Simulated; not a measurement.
# The series with 56 electrons, Ba to Md⁴⁵⁺

An exercise on one series of results from a longer session: the logs are not shown, and one member is left open.

Method: Dirac Kohn-Sham, PBE, spin-unpolarised, spherical densities, finite nucleus; open shells fill j = l - 1/2 first. Code: a radial shooting solver on a logarithmic mesh, Libxc functionals.

## The system

```
electrons     : 56
ions          : Ba, Pr³⁺, Sm⁶⁺, Tb⁹⁺, Er¹²⁺, Lu¹⁵⁺, W¹⁸⁺, Ir²¹⁺, Hg²⁴⁺, Bi²⁷⁺, Rn³⁰⁺, Ac³³⁺, U³⁶⁺, Am³⁹⁺, Cf⁴²⁺, Md⁴⁵⁺
configuration : NIST ground configuration of each
```

Set-up of the first run:

Input:

```text
Z 56
configuration [Xe] 6s2
relativity Dirac
functional pbe,pbe
spin unpolarised
j_filling energy
nucleus finite rms 4.8378 fm
c 137.035999084
```

Among the steps run: Ba, [Xe] 6s2; Pr³⁺, [Xe] 4f2; Sm⁶⁺, [Kr] 4d10 4f4 5s2 5p4; Tb⁹⁺, [Kr] 4d10 4f6 5s2 5p2; Er¹²⁺, [Kr] 4d10 4f8 5s2; Lu¹⁵⁺, [Kr] 4d10 4f10; W¹⁸⁺, [Kr] 4d10 4f10; Ir²¹⁺, [Kr] 4d10 4f10; Hg²⁴⁺, [Kr] 4d10 4f10; Bi²⁷⁺, [Kr] 4d10 4f10; Rn³⁰⁺, [Kr] 4d10 4f10; Ac³³⁺, [Kr] 4d10 4f10; U³⁶⁺, [Kr] 4d10 4f10; Am³⁹⁺, [Kr] 4d10 4f10; Cf⁴²⁺, [Kr] 4d10 4f10; Md⁴⁵⁺, [Kr] 4d10 4f10.

One table of the session follows, with a row left open; its other results are not shown here.

```
  ion  E (hartree)  ε(4d3/2) (eV)  ε(4d5/2) (eV)  ε(5s1/2, empty in some) (eV)  ε(5p1/2, empty in some) (eV)
   Ba   -8138.9916        -91.126        -88.512                       -33.630                       -20.165
 Pr³⁺   -9240.7665        -142.55        -138.90                       -65.484                       -49.153
 Sm⁶⁺  -10425.1304        -216.26        -211.35                       -116.83                       -96.847
 Tb⁹⁺  -11695.6318        -302.27        -295.83                       -177.99                       -154.21
Er¹²⁺  -13054.0582        -401.88        -393.58                       -249.50                       -221.69
Lu¹⁵⁺  -14501.3578        -515.51        -504.98                       -331.74                       -299.70
 W¹⁸⁺  -16042.0538        -662.29        -648.76                       -432.47                       -395.48
Ir²¹⁺  -17676.8206        -826.35        -809.21                       -545.50                       -503.43
Hg²⁴⁺  -19408.6702        -1007.4        -985.94                       -670.93                       -623.64
Bi²⁷⁺  -21241.0598        -1205.3        -1178.7                       -808.94                       -756.30
Rn³⁰⁺            ?              ?              ?                             ?                             ?
Ac³³⁺  -25223.4311        -1651.5        -1612.0                       -1123.9                       -1060.1
 U³⁶⁺  -27382.3827        -1899.8        -1852.4                       -1301.6                       -1232.0
Am³⁹⁺  -29661.4443        -2165.0        -2108.5                       -1493.4                       -1417.9
Cf⁴²⁺  -32067.6419        -2447.3        -2380.4                       -1700.0                       -1618.4
Md⁴⁵⁺  -34607.1934        -2746.7        -2667.9                       -1921.8                       -1834.0
```

Q: Estimate the row for Rn³⁰⁺ from the others.

The run gave: E (hartree): -23177.5909; ε(4d3/2) (eV): -1420.0; ε(4d5/2) (eV): -1387.5; ε(5s1/2, empty in some) (eV): -959.81; ε(5p1/2, empty in some) (eV): -901.68. In the column «E (hartree)» it lies between Ac³³⁺ (-25223.4311) and Bi²⁷⁺ (-21241.0598).

Cost: 16 timed runs behind this took 0.17 to 0.21 s of wall time each (median 0.18 s), on one thread (processor not recorded).
